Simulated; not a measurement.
**CH₇BSSi: a spread of methods and bases**

Aim: run CH₇BSSi under a spread of inputs, and see what each costs and gives.

Computed with an electronic-structure code, Gaussian basis. Level: the settings change from run to run.

## Step 1: The relaxed structure

The structure was relaxed beforehand with PBE0-D4 in a triple-zeta def2 set.

11 atoms, charge 0, spin multiplicity 1.

Atoms are counted from 1 here; the program's logs count them from 0.

Bond lengths: B1–C2 1.555 Å, B1–S3 2.074 Å, B1–H5 1.200 Å, B1–H6 1.195 Å, C2–S3 1.857 Å, C2–H7 1.087 Å, C2–H8 1.086 Å, S3–Si4 2.160 Å, Si4–H9 1.481 Å, Si4–H10 1.485 Å, Si4–H11 1.481 Å. Angles: C2–B1–S3 59.5°, C2–B1–H5 118.9°, C2–B1–H6 119.8°, S3–B1–H5 109.0°, S3–B1–H6 108.3°, H5–B1–H6 120.4°, B1–C2–S3 74.3°, B1–C2–H7 120.5°, B1–C2–H8 122.3°, S3–C2–H7 106.9°, S3–C2–H8 111.1°, H7–C2–H8 112.5°, B1–S3–C2 46.2°, B1–S3–Si4 95.3°, C2–S3–Si4 100.7°, S3–Si4–H9 107.9°, S3–Si4–H10 108.3°, S3–Si4–H11 108.7° and more.

## Step 2: B3LYP5/STO-3G

Set apart from the defaults: density fitting with def2-universal-jkfit.

in.yaml

```yaml
crystal:
  periodic: [false, false, false]
  atoms:
    - {symbol: B, position_ang: [-0.417733, 1.406048, 0.335959]}
    - {symbol: C, position_ang: [-1.250654, 0.162644, 0.758308]}
    - {symbol: S, position_ang: [0.516006, -0.261215, 1.142091]}
    - {symbol: Si, position_ang: [1.156983, -1.068846, -0.756020]}
    - {symbol: H, position_ang: [-0.089378, 1.521544, -0.812893]}
    - {symbol: H, position_ang: [-0.283659, 2.317434, 1.097653]}
    - {symbol: H, position_ang: [-1.789729, 0.154156, 1.701971]}
    - {symbol: H, position_ang: [-1.669471, -0.529356, 0.033899]}
    - {symbol: H, position_ang: [0.008348, -1.004671, -1.688096]}
    - {symbol: H, position_ang: [1.576563, -2.477881, -0.546615]}
    - {symbol: H, position_ang: [2.308126, -0.276858, -1.245656]}
basis:
  gaussian: {orbitals: STO-3G, fitting: {mean_field: def2-universal-jkfit}}
hamiltonian: {xc: {name: B3LYP5}}
```

The run is started by

```console
$ dft run in.yaml --threads 2 --pin off --events-out ev --progress --plain --max-ram 4352MiB
```

The program printed:

```text
Functional definition: B3LYP5
  name "B3LYP5"
  cite "Stephens, Devlin, Chabalowski & Frisch, J. Phys. Chem. 98, 11623 (1994) doi:10.1021/j100096a001"
  cite "Becke, Phys. Rev. A 38, 3098 (1988) doi:10.1103/PhysRevA.38.3098"
  cite "Lee, Yang & Parr, Phys. Rev. B 37, 785 (1988) doi:10.1103/PhysRevB.37.785"
  cite "Vosko, Wilk & Nusair, Can. J. Phys. 58, 1200 (1980) doi:10.1139/p80-159"
  parameter a0 = 0.2
  parameter ax = 0.72
  parameter ac = 0.81
  exchange = (1 - a0 - ax)*slater_x + ax*b88_x + a0*exact_x
  correlation = (1 - ac)*vwn5_c + ac*lyp_c
532 factors; integrals over basis functions are off by at most 8.7e-3 eV
mean field evaluation 1: about -20302.4345 eV, gradient 1.9e1 eV
mean field evaluation 2: about -20303.1362 eV, gradient 1.4e1 eV
mean field evaluation 4: about -20303.8968 eV, gradient 6.7e-1 eV
mean field evaluation 8: about -20303.8984 eV, gradient 1.5e-3 eV
mean field -20303.89839777 eV, -746.1545036413 hartree, gradient 1.5e-5 eV, S^2 0.000000; 0 other end points of the search recorded, 0 dependent functions left out
reference -20303.89858368 eV, -746.1545104737 hartree; 24, 24 occupied and 11, 11 virtual orbitals, 532 factors
Total energy: -20303.89858368 eV, -746.1545104737 hartree
```

It took 0.6 s on 2 threads of Arm Neoverse V2, shared host.

## Step 3: B3LYP5/aug-cc-pVDZ

This run has atoms shaken by 0.08 Å.

in.yaml

```yaml
crystal:
  periodic: [false, false, false]
  atoms:
    - {symbol: B, position_ang: [-0.398856, 1.507196, 0.259449]}
    - {symbol: C, position_ang: [-1.216874, 0.215834, 0.811931]}
    - {symbol: S, position_ang: [0.554632, -0.295811, 1.082751]}
    - {symbol: Si, position_ang: [1.200077, -1.239514, -0.887876]}
    - {symbol: H, position_ang: [-0.050667, 1.557815, -0.901984]}
    - {symbol: H, position_ang: [-0.121499, 2.293790, 0.996997]}
    - {symbol: H, position_ang: [-1.871067, 0.173567, 1.740638]}
    - {symbol: H, position_ang: [-1.732646, -0.641577, 0.016490]}
    - {symbol: H, position_ang: [-0.038631, -1.135285, -1.627195]}
    - {symbol: H, position_ang: [1.680303, -2.495599, -0.427770]}
    - {symbol: H, position_ang: [2.269735, -0.238391, -1.208854]}
basis:
  gaussian: {orbitals: aug-cc-pVDZ}
hamiltonian: {xc: {name: B3LYP5}}
```

Same command.

The program printed (excerpt; [...] marks lines left out):

```text
Functional definition: B3LYP5
  name "B3LYP5"
  cite "Stephens, Devlin, Chabalowski & Frisch, J. Phys. Chem. 98, 11623 (1994) doi:10.1021/j100096a001"
  cite "Becke, Phys. Rev. A 38, 3098 (1988) doi:10.1103/PhysRevA.38.3098"
  cite "Lee, Yang & Parr, Phys. Rev. B 37, 785 (1988) doi:10.1103/PhysRevB.37.785"
  cite "Vosko, Wilk & Nusair, Can. J. Phys. 58, 1200 (1980) doi:10.1139/p80-159"
[...]
1572 factors; their error is unknown
[...]
mean field -20535.91361239 eV, -754.6809055133 hartree, gradient 3.2e-5 eV, S^2 0.000000; 0 other end points of the search recorded, 0 dependent functions left out
reference -20535.91398786 eV, -754.6809193115 hartree; 24, 24 occupied and 139, 139 virtual orbitals, 1572 factors
Total energy: -20535.91398786 eV, -754.6809193115 hartree
```

Run time: 3.8 s. Hardware: 2 threads of Arm Neoverse V2, shared host; peak memory 0.32 GiB.

## Step 4: PBE-QIDH/aug-cc-pVTZ

in.yaml

```yaml
crystal:
  periodic: [false, false, false]
  atoms:
    - {symbol: B, position_ang: [-0.417733, 1.406048, 0.335959]}
    - {symbol: C, position_ang: [-1.250654, 0.162644, 0.758308]}
    - {symbol: S, position_ang: [0.516006, -0.261215, 1.142091]}
    - {symbol: Si, position_ang: [1.156983, -1.068846, -0.756020]}
    - {symbol: H, position_ang: [-0.089378, 1.521544, -0.812893]}
    - {symbol: H, position_ang: [-0.283659, 2.317434, 1.097653]}
    - {symbol: H, position_ang: [-1.789729, 0.154156, 1.701971]}
    - {symbol: H, position_ang: [-1.669471, -0.529356, 0.033899]}
    - {symbol: H, position_ang: [0.008348, -1.004671, -1.688096]}
    - {symbol: H, position_ang: [1.576563, -2.477881, -0.546615]}
    - {symbol: H, position_ang: [2.308126, -0.276858, -1.245656]}
basis:
  gaussian: {orbitals: aug-cc-pVTZ}
hamiltonian: {xc: {name: PBE-QIDH}}
output: {forces: true}
```

Launched as before.

The program printed (excerpt; [...] marks lines left out):

```text
Functional definition: PBE-QIDH
  name "PBE-QIDH"
  cite "Brémond, Sancho-García, Pérez-Jiménez & Adamo, J. Chem. Phys. 141, 031101 (2014) doi:10.1063/1.4890314"
  cite "Perdew, Burke & Ernzerhof, Phys. Rev. Lett. 77, 3865 (1996) doi:10.1103/PhysRevLett.77.3865"
[...]
1955 factors; integrals over basis functions are off by at most 1.2e-3 eV
[...]
mean field -20521.36770644 eV, -754.1463533291 hartree, gradient 3.7e-6 eV, S^2 0.000000; 0 other end points of the search recorded, 0 dependent functions left out
12 core orbitals not correlated: weight in the atoms' cores, before any rotation towards them, 1.000 or more for the frozen orbitals, at most 0.000 for the correlated occupied ones
reference -20521.36772519 eV, -754.1463540182 hartree; 12, 12 occupied and 329, 329 virtual orbitals, 1955 factors
second order -18.80971509 eV of doubles, -0.00000000 eV of singles
[...]
Atom 1 at    -1.250654     0.162644     0.758308 Å, force    -0.150375    -0.043372     0.009585 eV/Å
Atom 2 at     0.516006    -0.261215     1.142091 Å, force     0.025470    -0.046463     0.006214 eV/Å
Atom 3 at     1.156983    -1.068846    -0.756020 Å, force     0.033957    -0.048407    -0.086967 eV/Å
Atom 4 at    -0.089378     1.521544    -0.812893 Å, force    -0.027058    -0.039091     0.127988 eV/Å
Atom 5 at    -0.283659     2.317434     1.097653 Å, force    -0.018271    -0.120684    -0.077747 eV/Å
Atom 6 at    -1.789729     0.154156     1.701971 Å, force     0.112601     0.007048    -0.152152 eV/Å
Atom 7 at    -1.669471    -0.529356     0.033899 Å, force     0.098298     0.104785     0.107447 eV/Å
Atom 8 at     0.008348    -1.004671    -1.688096 Å, force     0.066666     0.008171     0.077576 eV/Å
Atom 9 at     1.576563    -2.477881    -0.546615 Å, force    -0.033639     0.109069    -0.008694 eV/Å
Atom 10 at     2.308126    -0.276858    -1.245656 Å, force    -0.087645    -0.051630     0.041149 eV/Å
Dipole moment:    -0.030434    -0.409036    -0.101779 e Å
```

Run time: 54 s. Hardware: 2 threads of Arm Neoverse V2, shared host; peak memory 1.6 GiB.

Largest force 0.189 eV/Å, dipole 2.03 D.

## Step 5: B2PLYP/aug-cc-pVTZ

Set apart from the defaults: density fitting with cc-pVTZ-jkfit.

in.yaml, as its differences from that of step 4:

```diff
@@ -15,4 +15,3 @@
 basis:
-  gaussian: {orbitals: aug-cc-pVTZ}
-hamiltonian: {xc: {name: PBE-QIDH}}
-output: {forces: true}
+  gaussian: {orbitals: aug-cc-pVTZ, fitting: {mean_field: cc-pVTZ-jkfit}}
+hamiltonian: {xc: {name: B2PLYP}}
```

Same command.

The program printed (excerpt; [...] marks lines left out):

```text
Functional definition: B2PLYP
  name "B2PLYP"
  cite "Grimme, J. Chem. Phys. 124, 034108 (2006) doi:10.1063/1.2148954"
  cite "Becke, Phys. Rev. A 38, 3098 (1988) doi:10.1103/PhysRevA.38.3098"
  cite "Lee, Yang & Parr, Phys. Rev. B 37, 785 (1988) doi:10.1103/PhysRevB.37.785"
[...]
610 factors; integrals over basis functions are off by at most 7.4e-1 eV
[...]
mean field -20527.80939062 eV, -754.3830808565 hartree, gradient 6.3e-6 eV, S^2 0.000000; 0 other end points of the search recorded, 0 dependent functions left out
12 core orbitals not correlated: weight in the atoms' cores, before any rotation towards them, 1.000 or more for the frozen orbitals, at most 0.000 for the correlated occupied ones
reference -20527.80959271 eV, -754.3830882830 hartree; 12, 12 occupied and 329, 329 virtual orbitals, 610 factors
second order -20.27221922 eV of doubles, -0.00000000 eV of singles
Total energy: -20533.28309190 eV, -754.5842356682 hartree
```

Wall time 12 s (2 threads of Arm Neoverse V2, shared host); peak memory 0.69 GiB.

## Step 6: BLYP/aug-cc-pVTZ

Options: D3(BJ) dispersion.

in.yaml, as its differences from that of step 5:

```diff
@@ -15,3 +15,4 @@
 basis:
-  gaussian: {orbitals: aug-cc-pVTZ, fitting: {mean_field: cc-pVTZ-jkfit}}
-hamiltonian: {xc: {name: B2PLYP}}
+  gaussian: {orbitals: aug-cc-pVTZ}
+hamiltonian: {xc: {name: BLYP}, dispersion: d3bj}
+output: {forces: true}
```

Same command.

The program printed (excerpt; [...] marks lines left out):

```text
Functional definition: BLYP
  name "BLYP"
  cite "Becke, Phys. Rev. A 38, 3098 (1988) doi:10.1103/PhysRevA.38.3098"
  cite "Lee, Yang & Parr, Phys. Rev. B 37, 785 (1988) doi:10.1103/PhysRevB.37.785"
[...]
1551 factors; their error is unknown
[...]
mean field -20540.26386595 eV, -754.8407743826 hartree, gradient 2.7e-5 eV, S^2 0.000000; 0 other end points of the search recorded, 0 dependent functions left out
[...]
reference -20540.26432923 eV, -754.8407914080 hartree; 24, 24 occupied and 329, 329 virtual orbitals, 1551 factors
Total energy: -20540.86645553 eV, -754.8629191415 hartree
Atom 0 at    -0.417733     1.406048     0.335959 Å, force    -0.088369     0.466584    -0.173078 eV/Å
Atom 1 at    -1.250654     0.162644     0.758308 Å, force    -0.585104     0.117925    -0.075662 eV/Å
Atom 2 at     0.516006    -0.261215     1.142091 Å, force     0.641876    -0.253423     0.662712 eV/Å
Atom 3 at     1.156983    -1.068846    -0.756020 Å, force     0.171918    -0.220536    -0.372621 eV/Å
Atom 4 at    -0.089378     1.521544    -0.812893 Å, force    -0.018599     0.030126     0.058836 eV/Å
Atom 5 at    -0.283659     2.317434     1.097653 Å, force    -0.009527    -0.006831    -0.034273 eV/Å
Atom 6 at    -1.789729     0.154156     1.701971 Å, force    -0.091763    -0.008560     0.081737 eV/Å
Atom 7 at    -1.669471    -0.529356     0.033899 Å, force    -0.075305    -0.068622    -0.054066 eV/Å
Atom 8 at     0.008348    -1.004671    -1.688096 Å, force    -0.044602    -0.006328    -0.061596 eV/Å
Atom 9 at     1.576563    -2.477881    -0.546615 Å, force     0.031458    -0.092887     0.003870 eV/Å
Atom 10 at     2.308126    -0.276858    -1.245656 Å, force     0.068017     0.042552    -0.035859 eV/Å
Dipole moment:    -0.019926    -0.408930    -0.076138 e Å
```

It took 9 s on 2 threads of Arm Neoverse V2, shared host; peak memory 0.6 GiB.

Largest force 0.957 eV/Å, dipole 2.00 D.

## Step 7: RPA/6-31G

Set apart from the defaults: coordinates scaled by 1.25, correlated electrons set to outside_noble_gas.

in.yaml

```yaml
crystal:
  periodic: [false, false, false]
  atoms:
    - {symbol: B, position_ang: [-0.522167, 1.757560, 0.419949]}
    - {symbol: C, position_ang: [-1.563318, 0.203305, 0.947885]}
    - {symbol: S, position_ang: [0.645008, -0.326518, 1.427614]}
    - {symbol: Si, position_ang: [1.446229, -1.336057, -0.945025]}
    - {symbol: H, position_ang: [-0.111722, 1.901930, -1.016116]}
    - {symbol: H, position_ang: [-0.354574, 2.896792, 1.372066]}
    - {symbol: H, position_ang: [-2.237161, 0.192696, 2.127463]}
    - {symbol: H, position_ang: [-2.086839, -0.661695, 0.042374]}
    - {symbol: H, position_ang: [0.010435, -1.255838, -2.110120]}
    - {symbol: H, position_ang: [1.970704, -3.097351, -0.683268]}
    - {symbol: H, position_ang: [2.885157, -0.346072, -1.557070]}
basis:
  gaussian: {orbitals: 6-31G}
hamiltonian: {xc: {name: HF}}
correlation: {method: rpa, electrons: outside_noble_gas}
```

Same command.

The program printed:

```text
Functional definition: HF
  name "HF"
  cite "Fock, Z. Phys. 61, 126 (1930) doi:10.1007/BF01340294"
  parent pbe
  exchange = exact_x
  correlation = 0
758 factors; integrals over basis functions are off by at most 2.8e-4 eV
mean field evaluation 1: about -20478.0488 eV, gradient 1.8e1 eV
mean field evaluation 2: about -20478.0456 eV, gradient 1.8e1 eV
mean field evaluation 4: about -20479.7630 eV, gradient 3.0e0 eV
mean field evaluation 8: about -20479.8261 eV, gradient 1.0e-3 eV
mean field -20479.82614443 eV, -752.6197290832 hartree, gradient 3.7e-6 eV, S^2 0.000000; 1 other end points of the search recorded, 0 dependent functions left out; unrestricted orbitals would lower it
mean field evaluation 16: about -20479.7592 eV, gradient 2.0e0 eV
12 core orbitals not correlated: weight in the atoms' cores, before any rotation towards them, 1.000 or more for the frozen orbitals, at most 0.000 for the correlated occupied ones
reference -20479.82614443 eV, -752.6197290832 hartree; 12, 12 occupied and 34, 34 virtual orbitals, 758 factors
Total energy: -20489.69942219 eV, -752.9825653485 hartree
```

Run time: 0.55 s. Hardware: 2 threads of Arm Neoverse V2, shared host.

## Step 8: BLYP/def2-SVP

This run has multiplicity 3, a point charge of 0.50 e beside it, D3(BJ) with three-body dispersion.

in.yaml

```yaml
crystal:
  periodic: [false, false, false]
  atoms:
    - {symbol: B, position_ang: [-0.417733, 1.406048, 0.335959]}
    - {symbol: C, position_ang: [-1.250654, 0.162644, 0.758308]}
    - {symbol: S, position_ang: [0.516006, -0.261215, 1.142091]}
    - {symbol: Si, position_ang: [1.156983, -1.068846, -0.756020]}
    - {symbol: H, position_ang: [-0.089378, 1.521544, -0.812893]}
    - {symbol: H, position_ang: [-0.283659, 2.317434, 1.097653]}
    - {symbol: H, position_ang: [-1.789729, 0.154156, 1.701971]}
    - {symbol: H, position_ang: [-1.669471, -0.529356, 0.033899]}
    - {symbol: H, position_ang: [0.008348, -1.004671, -1.688096]}
    - {symbol: H, position_ang: [1.576563, -2.477881, -0.546615]}
    - {symbol: H, position_ang: [2.308126, -0.276858, -1.245656]}
basis:
  gaussian: {orbitals: def2-SVP, point_charges: [{charge: 0.50, position_ang: [5.737, 0.473, -0.731]}]}
magnetization: {spin_polarized: true, initial_magnetization: 2}
hamiltonian: {xc: {name: BLYP}, dispersion: d3bjatm}
output: {forces: true}
```

Launched as before.

The program printed (excerpt; [...] marks lines left out):

```text
Functional definition: BLYP
  name "BLYP"
  cite "Becke, Phys. Rev. A 38, 3098 (1988) doi:10.1103/PhysRevA.38.3098"
  cite "Lee, Yang & Parr, Phys. Rev. B 37, 785 (1988) doi:10.1103/PhysRevB.37.785"
[...]
1119 factors; their error is unknown
[...]
mean field -20525.72770718 eV, -754.3065804009 hartree, gradient 1.8e-5 eV, S^2 2.003472; 10 other end points of the search recorded, 0 dependent functions left out
[...]
reference -20525.72806639 eV, -754.3065936016 hartree; 25, 23 occupied and 74, 76 virtual orbitals, 1119 factors
Total energy: -20526.32992261 eV, -754.3287114096 hartree
Atom 0 at    -0.417733     1.406048     0.335959 Å, force     0.122617     1.782636    -0.629116 eV/Å
Atom 1 at    -1.250654     0.162644     0.758308 Å, force    -3.966225    -0.797815     0.778590 eV/Å
Atom 2 at     0.516006    -0.261215     1.142091 Å, force     3.336651    -1.858957     0.145937 eV/Å
Atom 3 at     1.156983    -1.068846    -0.756020 Å, force     1.469837    -0.165246     0.862679 eV/Å
Atom 4 at    -0.089378     1.521544    -0.812893 Å, force     0.001226     0.125151    -0.263932 eV/Å
Atom 5 at    -0.283659     2.317434     1.097653 Å, force     0.076717     0.262975     0.141567 eV/Å
Atom 6 at    -1.789729     0.154156     1.701971 Å, force    -0.515641     0.690705     0.482735 eV/Å
Atom 7 at    -1.669471    -0.529356     0.033899 Å, force    -0.172281    -0.028960    -0.763216 eV/Å
Atom 8 at     0.008348    -1.004671    -1.688096 Å, force    -0.543044     0.126023    -0.247463 eV/Å
Atom 9 at     1.576563    -2.477881    -0.546615 Å, force    -0.004903    -0.361701     0.009916 eV/Å
Atom 10 at     2.308126    -0.276858    -1.245656 Å, force     0.233397     0.233536    -0.522013 eV/Å
Dipole moment:    -0.323508    -0.195765     0.123015 e Å
```

Run time: 8 s. Hardware: 2 threads of Arm Neoverse V2, shared host.

Largest force 4.120 eV/Å, dipole 1.91 D, ⟨S²⟩ 2.003.

## Step 9: B97/aug-pcseg-2

This run has atoms shaken by 0.08 Å, a grid of angular degree 23.

in.yaml

```yaml
crystal:
  periodic: [false, false, false]
  atoms:
    - {symbol: B, position_ang: [-0.552109, 1.410711, 0.336035]}
    - {symbol: C, position_ang: [-1.280365, 0.143279, 0.691776]}
    - {symbol: S, position_ang: [0.532048, -0.343838, 1.112650]}
    - {symbol: Si, position_ang: [1.127658, -1.114236, -0.768099]}
    - {symbol: H, position_ang: [0.031117, 1.590730, -0.807275]}
    - {symbol: H, position_ang: [-0.360250, 2.357241, 1.113594]}
    - {symbol: H, position_ang: [-1.759235, 0.237029, 1.701234]}
    - {symbol: H, position_ang: [-1.710158, -0.542415, 0.098043]}
    - {symbol: H, position_ang: [0.025418, -1.033225, -1.793166]}
    - {symbol: H, position_ang: [1.594737, -2.544666, -0.500402]}
    - {symbol: H, position_ang: [2.400472, -0.369175, -1.225689]}
basis:
  gaussian: {orbitals: aug-pcseg-2, final_grid: {core_spheres: 8, valence_spheres: 7, degree: 23}}
hamiltonian: {xc: {name: B97}}
```

Launched as before.

The program printed (excerpt; [...] marks lines left out):

```text
Functional definition: B97
  name "B97"
  cite "Becke, J. Chem. Phys. 107, 8554 (1997) doi:10.1063/1.475007"
[...]
      + integral(e_c_pw_opposite_spin*poly(b97_u_opposite, cos0, cos1, cos2))
1506 factors; their error is unknown
[...]
mean field -20538.65769660 eV, -754.7817487478 hartree, gradient 3.2e-5 eV, S^2 0.000000; 0 other end points of the search recorded, 0 dependent functions left out
reference -20538.65774410 eV, -754.7817504933 hartree; 24, 24 occupied and 329, 329 virtual orbitals, 1506 factors
Total energy: -20538.65774410 eV, -754.7817504933 hartree
```

It took 7 s on 2 threads of Arm Neoverse V2, shared host; peak memory 0.86 GiB.

## Step 10: All runs side by side

```csv
level,charge,multiplicity,geometry,functions,energy (eV),time
B3LYP5/STO-3G,0,1,relaxed,35,-20303.899,0.6 s
B3LYP5/aug-cc-pVDZ,0,1,shaken,163,-20535.914,3.8 s
PBE-QIDH/aug-cc-pVTZ,0,1,relaxed,353,-20527.638,54 s
B2PLYP/aug-cc-pVTZ,0,1,relaxed,353,-20533.283,12 s
BLYP/aug-cc-pVTZ,0,1,relaxed,353,-20540.866,9 s
RPA/6-31G,0,1,scaled,58,-20489.699,0.55 s
BLYP/def2-SVP,0,3,"relaxed, point charge",99,-20526.330,8 s
B97/aug-pcseg-2,0,1,shaken,353,-20538.658,7 s
```

## Step 11: Outcome

| quantity | value |
| --- | --- |
| runs | 8 |
| quickest | RPA/6-31G, 0.55 s |
| slowest | PBE-QIDH/aug-cc-pVTZ, 54 s |
| spread of total energies, same state and geometry | 237.0 eV |
| dipole, same state and geometry | 2.00 to 2.03 D |

What this shows: Run time spans a factor of 97, from RPA/6-31G to PBE-QIDH/aug-cc-pVTZ. The jobs differ in tasks and options as well as level. The totals spread over 237 eV; they can't be compared across methods or bases. At the PBE0-D4/def2-TZVP geometry and in the same state, runs without warnings or point charges leave forces up to 0.96 eV/Å (BLYP/aug-cc-pVTZ).
